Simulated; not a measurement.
**LiCl: energies, forces and stress near the listed structure**

A set of self-consistent runs on LiCl under moves of single atoms, random distortions, further strains and shifts, swapped elements, to map its energy surface near the listed cell.

The COD entry's cell or inner coordinates are ideal or old and differ from later refinements, so a difference from it is no clean test against experiment.

Computed with an electronic-structure code (DFT PBE, scalar-relativistic, plane waves, PAW, unless a step's input says otherwise).

2 further runs of the same task are left out: 2 set aside as unsound or not needed.

### 1 The structure to begin with

It takes space group Fm-3m (No. 225, cubic). The conventional cell has a = 5.130 Å, b = 5.130 Å, c = 5.130 Å, α = 90.00°, β = 90.00°, γ = 90.00°. Li (site symmetry m-3m) is surrounded by 6 Cl at 2.56 Å. Cl (site symmetry m-3m) has 6 Li at 2.56 Å as nearest neighbours.

Coordinates:

```cif
data_structure
_symmetry_space_group_name_H-M 'Fm-3m'
_symmetry_Int_Tables_number 225
_cell_length_a 5.1295
_cell_length_b 5.1295
_cell_length_c 5.1295
_cell_angle_alpha 90.000
_cell_angle_beta 90.000
_cell_angle_gamma 90.000
_cell_volume 134.97
loop_
_atom_site_label
_atom_site_type_symbol
_atom_site_symmetry_multiplicity
_atom_site_Wyckoff_symbol
_atom_site_fract_x
_atom_site_fract_y
_atom_site_fract_z
_atom_site_occupancy
Li1 Li 4 a 0.00000 0.00000 0.00000 1
Cl1 Cl 4 b 0.50000 0.00000 0.00000 1
```

The structure comes from the Crystallography Open Database.

### 2 A single atom displaced

What differs from the listed cell: atom 2 (Cl) moved by 0.37 Å.

input.yaml

```yaml
crystal:
  lattice:
    - [0.0, 2.56476, 2.56476]
    - [2.56476, 0.0, 2.56476]
    - [2.56476, 2.56476, 0.0]
  atoms:
    - { symbol: Li, position: [0.0, 0.0, 0.0] }
    - { symbol: Cl, position: [0.4239967872, 0.4311202608, 0.5858871785] }
basis:
  ecutwfc: 420
kpoints:
  mp_grid: { grid: [8, 8, 8] }
hamiltonian:
  xc: pbe
scf:
  occupations: { method: gaussian, width: 0.02 }
output:
  forces: true
  stress: true
  eigenvalues: true
  write_density: true
  write_potential: true
  elf: true
  volumetric_format: npy
```

The run is started by

```
$ dft run input.yaml --threads 1 --pin off --max-ram 1331MiB --backend cpu --events-out ev --progress --plain --runs-dir out
```

What it wrote:

```text
Warning: RAYON_NUM_THREADS=1 ignored (pool sized by the plan → 1); use --threads N
Engine: dft, x86_64-unknown-linux-gnu
Pseudopotentials: kind: paw
Pseudopotential: Li, paw, valence charge 3, recommended cutoff 420 eV (normal), Li.paw
Pseudopotential: Cl, paw, valence charge 7, recommended cutoff 420 eV (normal), Cl.paw
Functional definition: PBE
  parameter kappa = 0.804
  parameter beta = 0.06672455060314922
  exchange = pbe_x(kappa = kappa, mu = beta*pi^2/3)
  correlation = pbe_c(beta = beta)
Crystal: 2 atoms, lattice volume = 33.742 Å³
Basis set: ecut = 420 eV, 645 PW (Γ), exchange–correlation on 50×50×50 points (8 copies of the dense FFT grid, shifted against one another)
Bands: 9, of which v1, the nominal top of the filled ones, is band 5 counted from 1 (4 counted from 0)
Symmetry: 1 space group operations
Space group: P1 (ITA 1), of the structure as read, at distance tolerance 3.2e-5 Å
k-points: 260 of 512 (time reversal used)
Non-local potential: Li, projectors of the file, l = 0: 3, l = 1: 2, l = 2: 1
Non-local potential: Cl, projectors of the file, l = 0: 2, l = 1: 2, l = 2: 2
PAW form: soft (Blöchl's): semilocal exchange-correlation on the pseudo side does not see the compensation charge
PAW one-centre angular grid: Li, 110 points (default); XC on 64 Gauss nodes
PAW one-centre angular grid: Cl, 110 points (default); XC on 64 Gauss nodes
Initial density: superposition of atomic densities (neutral atoms: chi_scale 0, normalization atom), corrected by the library's trained network
Initial wavefunctions: pseudopotential atomic-orbital guess
Functional: x = pbe(κ = 0.804, μ = 0.2195149727645171), c = pbe(β = 0.06672455060314922)
SCF iter   1: F=—  HF=-1287.754752 eV  |F-HF|=—  |Δ(HF+E_count)|=         —  Δρ=4.75e-4  dr2=6.82e-5  ethr=1.77e-3  ⟨swp⟩=6.8  Hψ=16933  notcnv=0
preconditioner: auto → none  [insulator: Δε(μ)=6.255 eV  Ē_g=14.203 eV  σ=0.020 eV  W_gap=1.00  n_scr=8 (ndim 8)  ℏωp=18.1 eV  f_vac=0.000  D(μ)=0.00/eV (n_scr^D=0)  ε∞_Penn≈2.6]
SCF iter   2: F=—  HF=-1287.754639 eV  |F-HF|=—  |Δ(HF+E_count)|=   1.13e-4  Δρ=2.69e-4  dr2=3.03e-5  ethr=6.82e-7  ⟨swp⟩=2.3  Hψ=6082  notcnv=0
SCF iter   3: F=—  HF=-1287.754622 eV  |F-HF|=—  |Δ(HF+E_count)|=   1.72e-5  Δρ=1.16e-4  dr2=4.07e-6  ethr=3.03e-7  ⟨swp⟩=2.4  Hψ=3319  notcnv=0
SCF iter   4: F=—  HF=-1287.754618 eV  |F-HF|=—  |Δ(HF+E_count)|=   3.64e-6  Δρ=3.54e-5  dr2=4.77e-7  ethr=4.07e-8  ⟨swp⟩=2.0  Hψ=3380  notcnv=0
iter 5 did not close the SCF: its close was put off for the readings that it lacked (scf_convergence_deferred on its scf_iter line)
SCF iter   5: F=-1287.754618 eV  HF=-1287.754618 eV  |F-HF|=2.40e-8  |Δ(HF+E_count)|=   1.33e-7  Δρ=9.14e-6  dr2=3.43e-8  ethr=4.77e-9  ⟨swp⟩=2.5  Hψ=3410  notcnv=0
SCF iter   6: F=-1287.754618 eV  HF=-1287.754618 eV  |F-HF|=2.18e-9  |Δ(HF+E_count)|=   9.70e-9  Δρ=2.81e-6  dr2=3.31e-9  ethr=3.43e-10  ⟨swp⟩=5.0  Hψ=11408  notcnv=0
SCF 1 converged in 6 iterations: F = -1287.754618 eV  dr2 = 3.31e-9
SCF converged after 6 iterations
Free energy (F): -1287.754618 eV
Harris-Foulkes:  -1287.754618 eV  (|F-HF|=2.18e-9)
Internal energy: -1287.754618 eV  (E = F + TS)
E sigma→0 (E₀):  -1287.754618 eV
Fermi energy:    4.834021 eV
--- Per-component energies (eV) ---
  E_band       = -103.423080
  E_kinetic    = 184.373256
  E_local      = -330.742632  (includes V_loc(G=0)·N_el)
  E_nonlocal   = -4.637853
  E_hartree    = 97.253965
  E_xc         = -118.850579
  E_vxc        = -137.165622  (∫ρ·V_xc dr)
  E_paw        = -680.464330  (= ΣΔE_a)
  E_vpaw       = -9.757595  (= ΣTr[D̂ρ^β])
  E_aug_tail   = 0.000090  (compensation charges beyond the density's cutoff)
  E_ewald      = -434.686536
  E_smearing   = -0.000000  (= −TS)
  E_closure    = 0.000000  (closes the sum)
  Σ components = -1287.754618   (vs F -1287.754618, Δ=0.00e0)
--- Forces (eV/Å), atoms counted from 1 ---
  atom   1  Li     0.01091556     0.00608790    -0.60512166
  atom   2  Cl    -0.01091576    -0.00608762     0.60511142
  max |Σ_I F_I| component: 1.02e-5 eV/Å
--- Stress (GPa, compression-positive) ---
        0.175009       0.000267       0.087711
        0.000267       0.128760       0.050609
        0.087711       0.050609       6.658683
  P = ⅓ Tr σ = 2.3208 GPa (23.208 kbar)
--- Band table (eV; the first three rows and the last of 260) ---
  k-point 0: bands = ["-41.7054", "-11.7289", "1.5406", "1.7059", "1.7108", "7.9572", "12.9474", "12.9495", "13.5566"]
  k-point 1: bands = ["-41.7049", "-11.6548", "1.1372", "1.5438", "1.6609", "8.4216", "12.4675", "12.9200", "13.5470"]
  k-point 2: bands = ["-41.7039", "-11.4662", "0.0977", "1.4272", "1.5580", "8.8970", "12.2028", "12.2833", "12.7571"]
  k-point 259: bands = ["-41.7024", "-11.1774", "-1.1322", "1.3101", "1.4143", "8.5204", "11.2441", "11.4292", "14.6241"]
```

Wall time 6.4 s (1 thread of an x86-64 CPU, shared host); peak memory 0.43 GiB.

Density in a lattice plane of the grid's cell (edges 3.63 and 3.63 Å, at 0.000 of the third edge), which holds Li.

Ten even steps from ' ' (0.03 e/Å³) to '@' (9.44 e/Å³):
```
####++::                                    ::==
--==--::                                      ..
  ....                                          
                                                
                                                
                                                
                                                
                                                
                                                
                                                
                                                
                                                
                                                
                                                
                                                
                                                
                                            ....
--..                                      ::--==
##==::                                    ::++##
@@%%==..                                  ::==%%
```
Columns run along the first of these edges and rows up along the second, over one cell in 24 and 20 even steps from the bottom left corner. Atoms in the plane (fractional): Li at (0.00, 0.00).

ELF in the same plane.

Values, 12 rows by 12 columns:
```
0.99 0.95 0.34 0.05 0.25 0.43 0.44 0.39 0.27 0.09 0.02 0.53
0.30 0.48 0.14 0.03 0.28 0.57 0.61 0.58 0.47 0.27 0.05 0.02
0.02 0.03 0.02 0.03 0.24 0.54 0.65 0.65 0.57 0.39 0.15 0.03
0.03 0.02 0.02 0.04 0.13 0.37 0.56 0.64 0.60 0.44 0.20 0.07
0.04 0.04 0.05 0.04 0.06 0.15 0.36 0.53 0.55 0.43 0.20 0.08
0.04 0.06 0.08 0.07 0.05 0.05 0.14 0.30 0.40 0.35 0.18 0.07
0.04 0.06 0.09 0.10 0.06 0.04 0.05 0.10 0.20 0.22 0.13 0.06
0.03 0.05 0.07 0.09 0.08 0.05 0.03 0.04 0.06 0.05 0.04 0.03
0.01 0.02 0.04 0.06 0.05 0.04 0.03 0.02 0.01 0.01 0.02 0.03
0.32 0.02 0.02 0.04 0.04 0.04 0.03 0.02 0.01 0.02 0.34 0.62
0.99 0.48 0.02 0.04 0.07 0.07 0.06 0.05 0.02 0.04 0.67 1.00
1.00 0.95 0.18 0.04 0.16 0.21 0.19 0.14 0.07 0.02 0.37 0.99
```
Columns run along the first of these edges and rows up along the second, over one cell in 12 and 12 even steps from the bottom left corner. Atoms in the plane (fractional): Li at (0.00, 0.00).

Both are smooth fields of the valence electrons: close to the nuclei they are not physical.

The highest ELF values outside the cores: 0.89 in the shell around Cl, 0.8 Å from Cl.

Sizes of the forces (eV/Å): Li1 0.61, Cl2 0.61.

### 3 A change within a subgroup

Against the listed cell: strain xx, yy, zz, yz, xz, xy = +2.9, +4.4, +4.4, +0.8, +0.1, +0.1 %; atoms moved by 0.15 Å root mean square, at most 0.15 Å.

input.yaml

```yaml
crystal:
  lattice:
    - [0.0062580144, 2.6974093872, 2.6974093872]
    - [2.64106161, 0.0241343916, 2.67953301]
    - [2.64106161, 2.67953301, 0.0241343916]
  atoms:
    - { symbol: Li, position: [0.0, 0.0413551432, -0.0413551432] }
    - { symbol: Cl, position: [0.5, 0.4586448568, 0.5413551432] }
basis:
  ecutwfc: 420
kpoints:
  mp_grid: { grid: [8, 8, 8] }
hamiltonian:
  xc: pbe
scf:
  occupations: { method: gaussian, width: 0.02 }
output:
  forces: true
  stress: true
  eigenvalues: true
```

The run is started by

```
$ dft run input.yaml --threads 1 --pin off --max-ram 1331MiB --backend cpu --events-out ev --progress --plain --runs-dir out
```

What it wrote (excerpt; [...] marks lines left out):

```text
Warning: RAYON_NUM_THREADS=1 ignored (pool sized by the plan → 1); use --threads N
[...]
[... 4 set-up lines as earlier in the session ...]
[...]
Crystal: 2 atoms, lattice volume = 37.789 Å³
Basis set: ecut = 420 eV, 729 PW (Γ), exchange–correlation on 54×54×54 points (8 copies of the dense FFT grid, shifted against one another)
Bands: 9, of which v1, the nominal top of the filled ones, is band 5 counted from 1 (4 counted from 0)
Symmetry: 2 space group operations
Space group: C2 (ITA 5), of the structure as read, at distance tolerance 3.4e-5 Å
k-points: 150 of 512 (time reversal used)
[...]
SCF iter   1: F=—  HF=-1287.792722 eV  |F-HF|=—  |Δ(HF+E_count)|=         —  Δρ=3.77e-4  dr2=3.75e-5  ethr=1.77e-3  ⟨swp⟩=6.8  Hψ=9558  notcnv=0
[...]
SCF iter   6: F=-1287.792670 eV  HF=-1287.792670 eV  |F-HF|=5.40e-9  |Δ(HF+E_count)|=   2.08e-8  Δρ=4.23e-6  dr2=8.39e-9  ethr=7.29e-10  ⟨swp⟩=2.0  Hψ=4543  notcnv=0
[...]
SCF converged after 6 iterations
Free energy (F): -1287.792670 eV
[...]
E sigma→0 (E₀):  -1287.792670 eV
Fermi energy:    3.677413 eV
[...]
--- Forces (eV/Å), atoms counted from 1 ---
  atom   1  Li     0.00000000     0.05280714    -0.05280714
  atom   2  Cl     0.00000000    -0.05278848     0.05278848
[...]
--- Stress (GPa, compression-positive) ---
       -2.498893      -0.051390      -0.051390
       -0.051390      -1.555878      -0.384833
       -0.051390      -0.384833      -1.555878
  P = ⅓ Tr σ = -1.8702 GPa (-18.702 kbar)
--- Band table (eV; the first three rows and the last of 150) ---
  k-point 0: bands = ["-42.8722", "-12.2679", "0.6698", "0.7733", "0.8423", "6.5125", "12.1817", "12.2320", "12.3197"]
[...]
```

Run time: 3.4 s. Hardware: 1 thread of an x86-64 CPU, shared host; peak memory 0.41 GiB.

### 4 One element swapped, cell strained: Li → Cs, first probe

What differs from the listed cell: Cs takes all sites of Li, and lengths are scaled by 1.303 as a first guess of the size; strain xx, yy, zz, yz, xz, xy = -3.4, -3.4, -3.4, +0.0, +0.0, +0.0 %.

input.yaml

```yaml
crystal:
  lattice:
    - [0.0, 3.226386766, 3.226386766]
    - [3.226386766, 0.0, 3.226386766]
    - [3.226386766, 3.226386766, 0.0]
  atoms:
    - { symbol: Cs, position: [0.0, 0.0, 0.0] }
    - { symbol: Cl, position: [0.5, 0.5, 0.5] }
basis:
  ecutwfc: 420
kpoints:
  mp_grid: { grid: [6, 6, 6] }
hamiltonian:
  xc: pbe
scf:
  occupations: { method: gaussian, width: 0.1 }
output:
  forces: true
  stress: true
  eigenvalues: true
```

The run is started by

```
$ dft run input.yaml --threads 1 --pin off --max-ram 1331MiB --backend cpu --events-out ev --progress --plain --runs-dir out
```

What it wrote (excerpt; [...] marks lines left out):

```text
Warning: RAYON_NUM_THREADS=1 ignored (pool sized by the plan → 1); use --threads N
[...]
[... 1 set-up line as earlier in the session ...]
Pseudopotential: Cs, paw, valence charge 9, recommended cutoff 420 eV (normal), Cs.paw
[... 2 set-up lines as earlier in the session ...]
[...]
Crystal: 2 atoms, lattice volume = 67.171 Å³
Basis set: ecut = 420 eV, 1363 PW (Γ), exchange–correlation on 64×64×64 points (8 copies of the dense FFT grid, shifted against one another)
Bands: 12, of which v1, the nominal top of the filled ones, is band 8 counted from 1 (7 counted from 0)
Symmetry: 48 space group operations
Space group: Fm-3m (ITA 225), of the structure as read, at distance tolerance 4.1e-5 Å
k-points: 16 of 216
[...]
SCF iter   1: F=—  HF=-6753.880963 eV  |F-HF|=—  |Δ(HF+E_count)|=         —  Δρ=4.22e-4  dr2=8.01e-5  ethr=1.77e-3  ⟨swp⟩=5.9  Hψ=1245  notcnv=0
[...]
SCF iter   7: F=-6753.880788 eV  HF=-6753.880788 eV  |F-HF|=1.97e-8  |Δ(HF+E_count)|=   3.48e-7  Δρ=5.53e-6  dr2=2.80e-8  ethr=6.25e-10  ⟨swp⟩=3.6  Hψ=765  notcnv=0
[...]
SCF converged after 7 iterations
Free energy (F): -6753.880788 eV
[...]
E sigma→0 (E₀):  -6753.880788 eV
Fermi energy:    5.838629 eV
[...]
--- Forces (eV/Å), atoms counted from 1 ---
  atom   1  Cs    -0.00000000     0.00000000    -0.00000000
  atom   2  Cl     0.00000000    -0.00000000     0.00000000
[...]
--- Stress (GPa, compression-positive) ---
        6.905793       0.000000       0.000000
       -0.000000       6.905793      -0.000000
        0.000000       0.000000       6.905793
  P = ⅓ Tr σ = 6.9058 GPa (69.058 kbar)
--- Band table (eV; the first three rows and the last of 16) ---
  k-point 0: bands = ["-15.4406", "-9.0109", "-2.0950", "-2.0950", "-2.0950", "3.0238", "3.0238", "3.0238", "8.8404", "10.1518", "10.1518", "10.1518"]
[...]
```

It took 0.97 s on 1 thread of an x86-64 CPU, shared host; peak memory 0.36 GiB.

### 5 Substitution of an element, cell strained: Li → Cs

input.yaml, as its differences from that of step 4:

```diff
@@ -15,3 +15,3 @@
 scf:
-  occupations: { method: gaussian, width: 0.1 }
+  occupations: { method: gaussian, width: 0.02 }
 output:
@@ -20 +20,6 @@
   eigenvalues: true
+  populations: true
+  write_density: true
+  write_potential: true
+  elf: true
+  volumetric_format: npy
```

The run is started by

```
$ dft run input.yaml --threads 1 --pin off --max-ram 1331MiB --backend cpu --events-out ev --progress --plain --runs-dir out
```

What it wrote (excerpt; [...] marks lines left out):

```text
Warning: RAYON_NUM_THREADS=1 ignored (pool sized by the plan → 1); use --threads N
[...]
[... 4 set-up lines as earlier in the session ...]
[...]
Crystal: 2 atoms, lattice volume = 67.171 Å³
Basis set: ecut = 420 eV, 1363 PW (Γ), exchange–correlation on 64×64×64 points (8 copies of the dense FFT grid, shifted against one another)
Bands: 12, of which v1, the nominal top of the filled ones, is band 8 counted from 1 (7 counted from 0)
[... 2 set-up lines as earlier in the session ...]
k-points: 16 of 216
[...]
SCF iter   1: F=—  HF=-6753.880802 eV  |F-HF|=—  |Δ(HF+E_count)|=         —  Δρ=4.33e-4  dr2=8.76e-5  ethr=1.77e-3  ⟨swp⟩=6.8  Hψ=1316  notcnv=0
[...]
SCF iter   7: F=-6753.880788 eV  HF=-6753.880788 eV  |F-HF|=5.12e-8  |Δ(HF+E_count)|=   8.16e-7  Δρ=8.59e-6  dr2=7.05e-8  ethr=6.25e-10  ⟨swp⟩=6.6  Hψ=1164  notcnv=0
[...]
SCF converged after 7 iterations
Free energy (F): -6753.880788 eV
[...]
E sigma→0 (E₀):  -6753.880788 eV
Fermi energy:    5.838570 eV
[...]
--- Forces (eV/Å), atoms counted from 1 ---
  atom   1  Cs    -0.00000000     0.00000000    -0.00000000
  atom   2  Cl     0.00000000     0.00000000     0.00000000
[...]
--- Stress (GPa, compression-positive) ---
        6.905706      -0.000000      -0.000000
       -0.000000       6.905706       0.000000
       -0.000000       0.000000       6.905706
  P = ⅓ Tr σ = 6.9057 GPa (69.057 kbar)
--- Band table (eV; the first three rows and the last of 16) ---
  k-point 0: bands = ["-15.4406", "-9.0110", "-2.0950", "-2.0950", "-2.0950", "3.0237", "3.0237", "3.0237", "8.8404", "10.1517", "10.1517", "10.1517"]
[...]
--- Löwdin populations: 2 sites ---
  site symbol       q [e]
     0     Cs      8.1876
     1     Cl      7.7266
  spilling = 0.005360 (of n_electrons = 16.000000)
```

Wall time 1.3 s (1 thread of an x86-64 CPU, shared host); peak memory 0.37 GiB.

By site:

```
atom  Löwdin electrons
 Cs1              8.19
 Cl2              7.73
```

The maps below are laid out on this run's own conventional cell (a, b, c = 6.453, 6.453, 6.453 Å).

Density in a lattice plane of the grid's cell (edges 6.45 and 6.45 Å, at 0.000 of the third edge), which holds Cs and Cl.

Ten even steps from '0' (-0.07 e/Å³) to '9' (1.67 e/Å³):
```
246631112599699521113664
666421011358985311012466
443210001123432110001234
211100000011111000000111
110000000001110000000001
111000000111211100000011
432110001234443210001123
985311012466666421011358
699521113664246631112599
059621113652025631112695
699521113664246631112599
985311012466666421011358
432110001234443210001123
111000000111211100000011
110000000001110000000001
211100000011111000000111
443210001123432110001234
666421011358985311012466
246631112599699521113664
025631112695059621113652
```
Columns run along the first of these edges and rows up along the second, over one cell in 24 and 20 even steps from the bottom left corner. Atoms in the plane (fractional): Cs at (0.00, 0.00), Cs at (0.50, 0.50), Cl at (0.00, 0.50), Cl at (0.50, 0.00).

ELF in the same plane.

Values, 12 rows by 12 columns:
```
0.55 0.84 0.76 0.07 0.68 0.87 0.79 0.87 0.68 0.06 0.76 0.84
0.82 0.76 0.39 0.03 0.36 0.68 0.75 0.68 0.36 0.03 0.39 0.76
0.08 0.07 0.03 0.01 0.03 0.07 0.08 0.06 0.03 0.01 0.03 0.06
0.75 0.68 0.36 0.03 0.39 0.76 0.82 0.76 0.39 0.03 0.36 0.68
0.79 0.87 0.68 0.07 0.76 0.84 0.55 0.84 0.76 0.06 0.68 0.87
0.18 0.79 0.75 0.08 0.82 0.55 0.03 0.55 0.82 0.08 0.75 0.79
0.79 0.87 0.68 0.06 0.76 0.84 0.55 0.84 0.76 0.07 0.68 0.87
0.75 0.68 0.36 0.03 0.39 0.76 0.82 0.76 0.39 0.03 0.36 0.68
0.08 0.06 0.03 0.01 0.03 0.06 0.08 0.07 0.03 0.01 0.03 0.07
0.82 0.76 0.39 0.03 0.36 0.68 0.75 0.68 0.36 0.03 0.39 0.76
0.55 0.84 0.76 0.06 0.68 0.87 0.79 0.87 0.68 0.07 0.76 0.84
0.03 0.55 0.82 0.08 0.75 0.79 0.18 0.79 0.75 0.08 0.82 0.55
```
Columns run along the first of these edges and rows up along the second, over one cell in 12 and 12 even steps from the bottom left corner. Atoms in the plane (fractional): Cs at (0.00, 0.00), Cs at (0.50, 0.50), Cl at (0.00, 0.50), Cl at (0.50, 0.00).

Both are smooth fields of the valence electrons: close to the nuclei they are not physical.

Maxima of ELF outside the ion cores: 0.87 in the shell around Cl, 0.8 Å from Cl.

### 6 A distortion of lower symmetry

What differs from the listed cell: strain xx, yy, zz, yz, xz, xy = +2.3, +3.7, +3.7, -6.0, +3.8, +3.8 %.

input.yaml

```yaml
crystal:
  lattice:
    - [0.1930238376, 2.5053601584, 2.5053601584]
    - [2.7200818656, -0.0573736812, 2.7557576772]
    - [2.7200818656, 2.7557576772, -0.0573736812]
  atoms:
    - { symbol: Li, position: [0.0, 0.0, 0.0] }
    - { symbol: Cl, position: [0.5, 0.5, 0.5] }
basis:
  ecutwfc: 420
kpoints:
  mp_grid: { grid: [8, 8, 8] }
hamiltonian:
  xc: pbe
scf:
  occupations: { method: gaussian, width: 0.02 }
output:
  forces: true
  stress: true
  eigenvalues: true
```

The run is started by

```
$ dft run input.yaml --threads 1 --pin off --max-ram 1331MiB --backend cpu --events-out ev --progress --plain --runs-dir out
```

What it wrote (excerpt; [...] marks lines left out):

```text
Warning: RAYON_NUM_THREADS=1 ignored (pool sized by the plan → 1); use --threads N
[...]
[... 4 set-up lines as earlier in the session ...]
[...]
Crystal: 2 atoms, lattice volume = 36.877 Å³
Basis set: ecut = 420 eV, 709 PW (Γ), exchange–correlation on 48×54×54 points (8 copies of the dense FFT grid, shifted against one another)
Bands: 9, of which v1, the nominal top of the filled ones, is band 5 counted from 1 (4 counted from 0)
Symmetry: 4 space group operations
Space group: C2/m (ITA 12), of the structure as read, at distance tolerance 3.3e-5 Å
k-points: 150 of 512
[...]
SCF iter   1: F=—  HF=-1287.757592 eV  |F-HF|=—  |Δ(HF+E_count)|=         —  Δρ=2.46e-4  dr2=1.70e-5  ethr=1.77e-3  ⟨swp⟩=6.7  Hψ=9526  notcnv=0
[...]
SCF iter   6: F=-1287.757573 eV  HF=-1287.757573 eV  |F-HF|=1.88e-9  |Δ(HF+E_count)|=   4.79e-8  Δρ=2.49e-6  dr2=2.72e-9  ethr=1.00e-9  ⟨swp⟩=4.9  Hψ=6065  notcnv=0
[...]
SCF converged after 6 iterations
Free energy (F): -1287.757573 eV
[...]
E sigma→0 (E₀):  -1287.757573 eV
Fermi energy:    4.095406 eV
[...]
--- Forces (eV/Å), atoms counted from 1 ---
  atom   1  Li     0.00000000     0.00000000     0.00000000
  atom   2  Cl     0.00000000     0.00000000    -0.00000000
[...]
--- Stress (GPa, compression-positive) ---
       -2.027897      -1.319841      -1.319841
       -1.319841      -1.889984       2.325987
       -1.319841       2.325987      -1.889984
  P = ⅓ Tr σ = -1.9360 GPa (-19.360 kbar)
--- Band table (eV; the first three rows and the last of 150) ---
  k-point 0: bands = ["-42.7431", "-12.1012", "0.7815", "0.8711", "1.4308", "6.7600", "11.8692", "12.3056", "14.2920"]
[...]
```

Run time: 2.2 s. Hardware: 1 thread of an x86-64 CPU, shared host; peak memory 0.39 GiB.

(Continued in part 2 of 2.)
